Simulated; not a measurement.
# NiAgO2: from the listed structure to its properties, part 4 of 4

This session takes NiAgO2 and sets out to relax cell and atoms and see whether it has a gap, which orbitals make up the states near it and how charge is shared.

DFT r2SCAN, scalar-relativistic, plane waves, PAW. Earlier steps stand in the parts before.

### 5 Electronic structure at the relaxed geometry

Input file input.yaml:

```yaml
crystal:
  lattice:
    - [2.9239966243, 0.0, 0.0]
    - [-1.4619983121, 2.5322553572, 0.0]
    - [0.0, 0.0, 12.2241487693]
  atoms:
    - { symbol: Ni, position: [0.0, 0.0, 0.5], spin: 1.08 }
    - { symbol: Ni, position: [0.0, 0.0, 0.0], spin: 1.08 }
    - { symbol: Ag, position: [0.6666666667, 0.3333333333, 0.75] }
    - { symbol: Ag, position: [0.3333333333, 0.6666666667, 0.25] }
    - { symbol: O, position: [0.3333333333, 0.6666666667, 0.4202646543] }
    - { symbol: O, position: [0.6666666667, 0.3333333333, 0.9202646543] }
    - { symbol: O, position: [0.6666666667, 0.3333333333, 0.5797353457] }
    - { symbol: O, position: [0.3333333333, 0.6666666667, 0.0797353457] }
basis:
  ecutwfc: 500
kpoints:
  mp_grid: { grid: [12, 12, 4] }
  band_path:
    path:
      - [[0.0, 0.0, 0.0], [0.5, 0.0, 0.0], [0.33333333, 0.33333333, 0.0], [0.0, 0.0, 0.0], [0.0, 0.0, 0.5], [0.5, 0.0, 0.5], [0.33333333, 0.33333333, 0.5], [0.0, 0.0, 0.5]]
      - [[0.5, 0.0, 0.5], [0.5, 0.0, 0.0]]
      - [[0.33333333, 0.33333333, 0.5], [0.33333333, 0.33333333, 0.0]]
    npoints: 14
hamiltonian:
  xc: r2scan
scf:
  occupations: { method: gaussian, width: 0.1 }
  n_extra_bands: 20
output:
  forces: true
  stress: true
  eigenvalues: true
  populations: true
  dos: { projected: true, de: 0.02, nscf_kmesh: { grid: [18, 18, 6] } }
  bader: true
  write_density: true
  write_potential: true
  elf: true
  volumetric_format: npy
magnetization:
  spin_polarized: true
checkpoint:
  read: start.run
  write: ck
  compress: false
  write_wavefunctions: false
  write_every: 100000
```

The run is started by

```sh
> dft run input.yaml --threads 2 --pin off --max-ram 5120MiB --backend cpu --events-out ev --progress --plain --runs-dir out
```

Standard output:

```text
Warning: RAYON_NUM_THREADS=2 ignored (pool sized by the plan → 2); use --threads N
scf.n_extra_bands = 20 over 49 filled bands (N_el = 98.0): the run solves 69 bands
Engine: dft, x86_64-unknown-linux-gnu
Pseudopotentials: kind: paw
Pseudopotential: Ni, paw, valence charge 18, recommended cutoff 500 eV (meta_gga), Ni.paw
Pseudopotential: Ag, paw, valence charge 19, recommended cutoff 500 eV (meta_gga), Ag.paw
Pseudopotential: O, paw, valence charge 6, recommended cutoff 500 eV (meta_gga), O.paw
Functional definition: r2SCAN
  parameter k0 = 0.174
  parameter k1 = 0.065
  parameter a1 = 4.9479
  exchange = r2scan_x(k0 = k0, k1 = k1, a1 = a1)
  correlation = r2scan_c
Crystal: 8 atoms, lattice volume = 90.511 Å³
Basis set: ecut = 500 eV, 2313 PW (Γ), exchange–correlation on 96×96×360 points (64 copies of the dense FFT grid, shifted against one another)
Bands: 69, of which v1, the nominal top of the filled ones, is band 49 counted from 1 (48 counted from 0)
Symmetry: 24 space group operations
Space group: P63/mmc (ITA 194), of the structure as read, at distance tolerance 4.5e-5 Å
Magnetic group: BNS 194.263 (UNI 1493), of the structure as read, at distance tolerance 4.5e-5 Å
k-points: 57 of 576
Non-local potential: Ni, projectors of the file, l = 0: 3, l = 1: 2, l = 2: 3, l = 3: 1
Non-local potential: Ag, projectors of the file, l = 0: 3, l = 1: 2, l = 2: 2, l = 3: 1
Non-local potential: O, projectors of the file, l = 0: 2, l = 1: 2, l = 2: 1
PAW form: soft (Blöchl's): semilocal exchange-correlation on the pseudo side does not see the compensation charge
PAW frozen core: Ni, regenerated for the run's functional (the file was generated under x = pbe(κ = 0.804, μ = 0.2195149727645171), c = pbe(β = 0.06672455060314922))
PAW frozen core: Ag, regenerated for the run's functional (the file was generated under x = pbe(κ = 0.804, μ = 0.2195149727645171), c = pbe(β = 0.06672455060314922))
PAW frozen core: O, regenerated for the run's functional (the file was generated under x = pbe(κ = 0.804, μ = 0.2195149727645171), c = pbe(β = 0.06672455060314922))
PAW one-centre angular grid: Ni, 590 points (default); XC on 160 Gauss nodes
PAW one-centre angular grid: Ag, 590 points (default); XC on 160 Gauss nodes
PAW one-centre angular grid: O, 302 points (default); XC on 160 Gauss nodes
Initial density: read from a saved state, or passed on in memory by an earlier SCF of this step, an earlier step, the calling program or the single point that the run made first
Stability of the state it starts from, as read at its close in the collinear treatment: not read, because the mixer in use, unlike msr1, does not test its closes by its own steps (another_mixer); its run was given moments
Starting moments: Σ|m| = 2.16 μB on 2 of 8 sites; this step starts from the density that it was given
Initial wavefunctions: pseudopotential atomic-orbital guess
Functional: x = r2scan, c = r2scan; τ floored in thin density (d = 2e-4 eV/Å³)
iter 1 solved again at ethr=6.16e-8 eV; its pass at ethr=3.10e-3 eV (dr2=6.03e-5 eV) is discarded
SCF iter   1: F=—  HF=-29168.847603 eV  |F-HF|=—  |Δ(HF+E_count)|=         —  Δρ=6.04e-7 (↑2.72e-7 ↓6.04e-7)  dr2=4.15e-10  dr2_τ=1.68e-11  dr2_m=4.62e-11  M=2.000 μB ∫|m|=2.368 μB  β_m=1.20  ethr=6.16e-8  ⟨swp⟩=3.3  Hψ=50337  notcnv=0
eigensolver tolerance schedule: the retry pair's looser diagonalisation over-reported the residual by 145425.92 of it (diagonalisation noise at an unbounded share of the residual, at the tolerance the schedule requests for it); recorded, not acted on — ethr = c·dr2/N_el stays at c = 1.0e-1
preconditioner: auto → Kerker (q_TF=auto, 2.765 Å⁻¹)  [metal: Δε(μ)=0.020 eV  Ē_g=16.328 eV  σ=0.100 eV  W_gap=0.11  n_scr=40 (ndim 8)  ℏωp=31.7 eV  f_vac=0.024  D(μ)=2.98/eV (n_scr^D=8)]
spin=Collinear: Kerker preconditioning applied to the charge; magnetization (m = ρ↑ − ρ↓) channel mixes plain (no charge-response kernel on spin).
SCF iter   2: F=-29168.847603 eV  HF=-29168.847603 eV  |F-HF|=1.53e-10  |Δ(HF+E_count)|=   3.41e-7  Δρ=5.00e-7 (↑1.35e-7 ↓5.00e-7)  dr2=2.09e-10  dr2_τ=1.63e-11  dr2_m=4.38e-11  M=2.000 μB ∫|m|=2.368 μB  ethr=1.00e-12  ⟨swp⟩=12.6  Hψ=54134  notcnv=0
SCF 1 converged in 2 iterations: F = -29168.847603 eV  dr2 = 2.09e-10
this state was not tested for a lower state beside it, because the mixer in use, unlike msr1, does not test its closes by its own steps (another_mixer; see scf.mixing.algorithm and scf.lower_state_search)
NSCF: frozen V_eff on 129 k-points
NSCF: frozen V_eff on 148 k-points
SCF converged after 2 iterations
Magnetization: 2.0000 μB (50.0000 up, 48.0000 down)
Absolute magnetization: 2.3687 μB (∫|ρ↑−ρ↓|, with the PAW one-centre terms)
Spin contamination: 0.2054 ħ² per cell (⟨S²⟩ above its minimum at these occupations)
Per-site moments (μB) at R_I (Å): [(0.982575127853392, 0.8041055039879523), (0.9825751278533924, 0.8041055039879523), (-0.03141760774847345, 0.8585529415306119), (-0.03141760774847323, 0.8585529415306117), (-0.005197523308257933, 0.8041055039879524), (-0.005197523308257739, 0.8041055039879523), (-0.005197523308257927, 0.8041055039879523), (-0.005197523308257776, 0.8041055039879523)]
Free energy (F): -29168.847603 eV
Harris-Foulkes:  -29168.847603 eV  (|F-HF|=1.53e-10)
Internal energy: -29168.832696 eV  (E = F + TS)
E sigma→0 (E₀):  -29168.840149 eV
Entropy (-TS):   -0.014907 eV (-1.863 meV/atom)
Fermi energy:    12.697118 eV
--- Per-component energies (eV) ---
  E_band       = -1434.963548
  E_kinetic    = 2306.436596
  E_local      = -14579.197271  (includes V_loc(G=0)·N_el)
  E_nonlocal   = 1631.412260
  E_hartree    = 6199.946593
  E_xc         = -803.456101
  E_vxc        = -1173.627449  (∫ρ·V_xc dr)
  E_paw        = -11762.183660  (= ΣΔE_a)
  E_vpaw       = -2100.252854  (= ΣTr[D̂ρ^β])
  E_aug_tail   = 0.005149  (compensation charges beyond the density's cutoff)
  E_vtau       = 80.365787  (kinetic-family band-sum trace: ∫τ·v_τ [+ j·A + Jᵃ·Aᵃ] dr)
  E_ewald      = -12160.049740
  E_core_change = -1.746522  (= ΣΔE_core)
  E_smearing   = -0.014907  (= −TS)
  E_closure    = -0.000000  (closes the sum)
  Σ components = -29168.847603   (vs F -29168.847603, Δ=0.00e0)
--- Forces (eV/Å), atoms counted from 1 ---
  atom   1  Ni     0.00000000     0.00000000     0.00000000
  atom   2  Ni     0.00000000    -0.00000000     0.00000000
  atom   3  Ag     0.00000000    -0.00000000     0.00000000
  atom   4  Ag    -0.00000000     0.00000000     0.00000000
  atom   5  O     -0.00000000     0.00000000     0.00200079
  atom   6  O      0.00000000    -0.00000000     0.00200079
  atom   7  O      0.00000000    -0.00000000    -0.00200079
  atom   8  O     -0.00000000     0.00000000    -0.00200079
  max |Σ_I F_I| component: 4.63e-18 eV/Å
--- Stress (GPa, compression-positive) ---
       -0.015758       0.000000       0.000000
        0.000000      -0.015758       0.000000
        0.000000       0.000000       0.016429
  P = ⅓ Tr σ = -0.0050 GPa (-0.050 kbar)
--- Band table (eV; the first three rows and the last of 114) ---
  k-point 0 ↑: bands = ["-96.0641", "-96.0640", "-81.5408", "-81.5408", "-54.9725", "-54.9725", "-54.9725", "-54.9725", "-54.8332", "-54.8332", "-44.1691", "-44.1691", "-44.1004", "-44.1004", "-44.1004", "-44.1004", "-8.3845", "-8.2768", "-6.8783", "-6.7100", "4.6759", "5.7931", "6.4755", "6.4755", "6.5648", "6.5648", "6.7400", "6.8700", "7.3459", "8.2052", "8.2052", "8.2069", "8.2069", "8.7018", "8.7018", "9.1719", "9.1719", "9.2276", "9.7803", "9.7803", "9.7815", "9.7815", "10.3601", "10.3601", "10.4082", "10.9293", "10.9402", "10.9402", "13.1982", "13.1982", "13.4006", "13.4006", "14.2901", "15.5722", "17.7633", "19.2384", "21.4149", "22.0941", "24.4943", "24.7599", "29.9609", "30.0599", "30.2939", "30.2939", "30.4221", "30.4221", "31.6464", "33.4296", "33.4296"]
  k-point 1 ↑: bands = ["-96.0641", "-96.0640", "-81.5408", "-81.5408", "-54.9725", "-54.9725", "-54.9725", "-54.9725", "-54.8333", "-54.8332", "-44.1691", "-44.1691", "-44.1004", "-44.1004", "-44.1004", "-44.1004", "-8.3700", "-8.2941", "-6.8524", "-6.7335", "4.7846", "5.5182", "6.4877", "6.4877", "6.5507", "6.5507", "6.8188", "6.8688", "7.6285", "8.2054", "8.2054", "8.2066", "8.2066", "8.7586", "8.7586", "8.9045", "9.0842", "9.0842", "9.7801", "9.7801", "9.7812", "9.7812", "10.4622", "10.4622", "10.5672", "10.8651", "10.8651", "10.8953", "13.2312", "13.2312", "13.3739", "13.3739", "14.4391", "15.3183", "18.0387", "19.0520", "21.5049", "21.9802", "24.5620", "24.7476", "29.9747", "30.0453", "30.3108", "30.3108", "30.4009", "30.4009", "31.8543", "33.4600", "33.4600"]
  k-point 2 ↑: bands = ["-96.0641", "-96.0641", "-81.5408", "-81.5408", "-54.9725", "-54.9725", "-54.9725", "-54.9725", "-54.8332", "-54.8332", "-44.1691", "-44.1691", "-44.1004", "-44.1004", "-44.1004", "-44.1004", "-8.3334", "-8.3334", "-6.7917", "-6.7917", "5.0909", "5.0909", "6.5182", "6.5182", "6.5182", "6.5182", "6.8602", "6.8602", "8.2060", "8.2060", "8.2060", "8.2060", "8.2610", "8.2610", "8.9076", "8.9076", "8.9076", "8.9076", "9.7805", "9.7805", "9.7805", "9.7805", "10.6755", "10.6755", "10.6755", "10.6755", "10.7787", "10.7787", "13.3057", "13.3057", "13.3057", "13.3057", "14.8347", "14.8347", "18.5818", "18.5818", "21.7311", "21.7311", "24.6819", "24.6819", "30.0094", "30.0094", "30.3538", "30.3538", "30.3538", "30.3538", "32.4797", "32.4797", "33.4957"]
  k-point 56 ↓: bands = ["-94.1210", "-94.1210", "-81.5684", "-81.5684", "-53.1262", "-53.1262", "-53.1262", "-53.1262", "-53.0358", "-53.0358", "-44.2216", "-44.2216", "-44.2054", "-44.2054", "-44.2053", "-44.2053", "-6.8806", "-6.8806", "-6.7503", "-6.7503", "5.8211", "5.8211", "6.3731", "6.3731", "6.5021", "6.5021", "6.8991", "6.8991", "7.6689", "7.6689", "8.2719", "8.2719", "8.5128", "8.5128", "8.6252", "8.6252", "8.9070", "8.9070", "9.6404", "9.6404", "10.6110", "10.6110", "10.7041", "10.7041", "11.2013", "11.2013", "11.8359", "11.8359", "14.4941", "14.4941", "14.6655", "14.6655", "19.1037", "19.1037", "19.1959", "19.1959", "21.6980", "21.6980", "25.1313", "25.1313", "25.9157", "25.9157", "26.2732", "26.2732", "26.9521", "26.9521", "28.6039", "28.6039", "30.0989"]
--- Löwdin populations: 8 sites ---
  site symbol       q [e]    m [muB]
     0     Ni     16.7226     0.9646
     1     Ni     16.7226     0.9646
     2     Ag     18.4212    -0.0129
     3     Ag     18.4212    -0.0129
     4      O      6.8400     0.0172
     5      O      6.8400     0.0172
     6      O      6.8400     0.0172
     7      O      6.8400     0.0172
  spilling = 0.003595 (of n_electrons = 98.000000)
--- Bader charges: 8 sites ---
  site symbol  charge [e]  shift [e]    m [muB]
     0     Ni      1.4318     0.0113     1.0070
     1     Ni      1.4318     0.0113     1.0070
     2     Ag      0.5335     0.0002    -0.0037
     3     Ag      0.5334     0.0002    -0.0037
     4      O     -0.9826     0.0058    -0.0017
     5      O     -0.9826     0.0058    -0.0017
     6      O     -0.9826     0.0058    -0.0017
     7      O     -0.9826     0.0058    -0.0017
  estimated error of the sums over rays = 3.8e-4 e
```

It took 4.4 min on 2 threads of Intel Xeon at 2.50GHz (Skylake/Cascade Lake), shared host; peak memory 1.3 GiB.

start.run is the saved state of the run that this one goes on from.

By site:

```csv
atom,moment in the atom's sphere (μB),Löwdin electrons,Bader charge (e),Bader volume (Å³)
Ni1,0.98,16.72,+1.43,7.5
Ni2,0.98,16.72,+1.43,7.5
Ag3,-0.03,18.42,+0.53,17.0
Ag4,-0.03,18.42,+0.53,17.0
O5,-0.01,6.84,-0.98,10.4
O6,-0.01,6.84,-0.98,10.4
O7,-0.01,6.84,-0.98,10.4
O8,-0.01,6.84,-0.98,10.4
```

The Löwdin counts miss 0.35 of the 98 electrons, which the atomic orbitals do not span, so they are no charges.

From bands.tsv, the levels nearest the Fermi level at the path's corners, in eV from the Fermi level:

| point | band 47 dn | band 48 dn | band 49 up | band 50 up | band 51 up | band 52 up | band 49 dn | band 50 dn |
| --- | --- | --- | --- | --- | --- | --- | --- | --- |
| Γ | -1.78 | -1.26 | 0.50 | 0.50 | 0.70 | 0.70 | 1.63 | 2.30 |
| M | -1.07 | -0.86 | -0.29 | 0.31 | 0.35 | 0.59 | 1.85 | 1.88 |
| K | -0.88 | -0.88 | -0.14 | -0.14 | 0.03 | 0.03 | 1.83 | 1.83 |
| Γ | -1.78 | -1.26 | 0.50 | 0.50 | 0.70 | 0.70 | 1.63 | 2.30 |
| A | -1.42 | -1.42 | 0.61 | 0.61 | 0.61 | 0.61 | 2.16 | 2.16 |
| L | -0.94 | -0.94 | 0.11 | 0.11 | 0.48 | 0.48 | 1.87 | 1.87 |
| H | -0.86 | -0.86 | -0.38 | -0.38 | 0.18 | 0.18 | 1.80 | 1.80 |
| A | -1.42 | -1.42 | 0.61 | 0.61 | 0.61 | 0.61 | 2.16 | 2.16 |
| L | -0.94 | -0.94 | 0.11 | 0.11 | 0.48 | 0.48 | 1.87 | 1.87 |
| M | -1.07 | -0.86 | -0.29 | 0.31 | 0.35 | 0.59 | 1.85 | 1.88 |
| H | -0.86 | -0.86 | -0.38 | -0.38 | 0.18 | 0.18 | 1.80 | 1.80 |
| K | -0.88 | -0.88 | -0.14 | -0.14 | 0.03 | 0.03 | 1.83 | 1.83 |

States per cell in windows of 1 eV, from dos.tsv and pdos.tsv (zero at the Fermi level):

| from | to | total | Ni 3d | Ag 4d | O 2p |
| --- | --- | --- | --- | --- | --- |
| -8 | -7 | 3.32 | 0.45 | 0.58 | 2.03 |
| -7 | -6 | 6.05 | 1.21 | 0.91 | 3.66 |
| -6 | -5 | 9.44 | 1.50 | 4.04 | 3.37 |
| -5 | -4 | 9.65 | 1.11 | 4.82 | 3.43 |
| -4 | -3 | 10.60 | 1.62 | 6.53 | 2.18 |
| -3 | -2 | 7.67 | 4.04 | 1.31 | 2.01 |
| -2 | -1 | 8.84 | 5.43 | 0.87 | 2.16 |
| -1 | 0 | 2.44 | 0.94 | 0.27 | 1.02 |
| 0 | 1 | 2.07 | 0.76 | 0.10 | 1.12 |
| 1 | 2 | 2.55 | 1.51 | 0.08 | 0.56 |
| 2 | 3 | 2.97 | 1.01 | 0.20 | 0.95 |
| 3 | 4 | 1.85 | 0.14 | 0.11 | 0.37 |
| 4 | 5 | 0.40 | 0.01 | 0.01 | 0.02 |
| 5 | 6 | 0.22 | 0.00 | 0.00 | 0.01 |

A further 40 or so states lie below the table's range.

Density in a lattice plane of the grid's cell (edges 2.92 and 12.22 Å, at 0.333 of the third edge), which holds Ag and O.

Ten even steps from ' ' (0.04 e/Å³) to '@' (20.32 e/Å³):
```
        ::  
      ..--..
            
      ..::..
      ==@@==
      ..::..
            
      ..--..
        ::  
            
            
            
            
            
            
            
            
            
            
            
```
Columns run along the first of these edges and rows up along the second, over one cell in 6 and 20 even steps from the bottom left corner. Atoms in the plane (fractional): Ag at (0.67, 0.75), O at (0.67, 0.92), O at (0.67, 0.58).

ELF in the same plane.

Values, 12 rows by 6 columns:
```
0.47 0.07 0.47 0.77 0.27 0.77
0.10 0.05 0.10 0.15 0.18 0.15
0.31 0.13 0.31 0.61 0.86 0.61
0.10 0.05 0.10 0.15 0.18 0.15
0.47 0.07 0.47 0.77 0.27 0.77
0.11 0.17 0.11 0.18 0.38 0.18
0.47 0.68 0.47 0.09 0.02 0.09
0.10 0.11 0.10 0.06 0.04 0.06
0.31 0.40 0.31 0.17 0.13 0.17
0.10 0.11 0.10 0.06 0.04 0.06
0.47 0.68 0.47 0.09 0.02 0.09
0.11 0.17 0.11 0.18 0.38 0.18
```
Columns run along the first of these edges and rows up along the second, over one cell in 6 and 12 even steps from the bottom left corner. Atoms in the plane (fractional): Ag at (0.67, 0.75), O at (0.67, 0.92), O at (0.67, 0.58).

Both are smooth fields of the valence electrons: close to the nuclei they are not physical.

Spin density (up less down) in a lattice plane of the grid's cell (edges 2.92 and 12.22 Å, at 0.333 of the third edge), which holds Ag and O.

Ten even steps from '0' (-0.04 e/Å³) to '9' (0.14 e/Å³):
```
222292
222101
222222
222202
222101
222202
222222
222101
222292
232222
222222
212222
222222
222222
212222
222222
222222
212222
222222
232222
```
Columns run along the first of these edges and rows up along the second, over one cell in 6 and 20 even steps from the bottom left corner. Atoms in the plane (fractional): Ag at (0.67, 0.75), O at (0.67, 0.92), O at (0.67, 0.58).

Outside the cores ELF peaks at 0.85 in the shell around O, 0.6 Å from O; 0.84 on the O–Ni line, 0.7 Å from O.

### 6 What came out

What follows sums up all 4 parts. Changes of volume or cell count from the first structure of part 1.

| quantity | value |
| --- | --- |
| relaxed cell | a = 2.924 Å, b = 2.924 Å, c = 12.224 Å, α = 90.00°, β = 90.00°, γ = 120.00° |
| space group (0.01 Å) | P6_3/mmc (No. 194) |
| volume | 11.31 Å³/atom |
| formation energy (elements from runs with the same settings, not shown) | -0.80 eV/atom |
| total moment | 2.00 μB/cell |
| gap | none (metal) |
| states at the Fermi level | 3.22 per eV per cell |
| Bader charges | Ni +1.43, Ag +0.53, O -0.98 e |

Relaxation lowered the volume by 5.7 %. Against the measured lattice constant a of NiAgO2, 2.93919 Å (300 K; powder; “Orbital degeneracy removed by charge order in triangular antiferromagnet AgNiO2”, 2007, arxiv:0705.0668), the calculated 2.924 Å is off by -0.5 %. That is the cell relaxed with r2SCAN, without thermal expansion or zero-point motion. Bands cross the Fermi level: a metal at this level of theory. Of the projected weight within 0.25 eV of the Fermi level, the largest part is O 2p (52 %) and Ni 3d (37 %). Bader charges go up to 1.4 e. The magnetic state reached may not be the lowest one.

No U or exact exchange acts on the open 3d shell; in such an oxide or halide a metallic result can be the functional's failure.
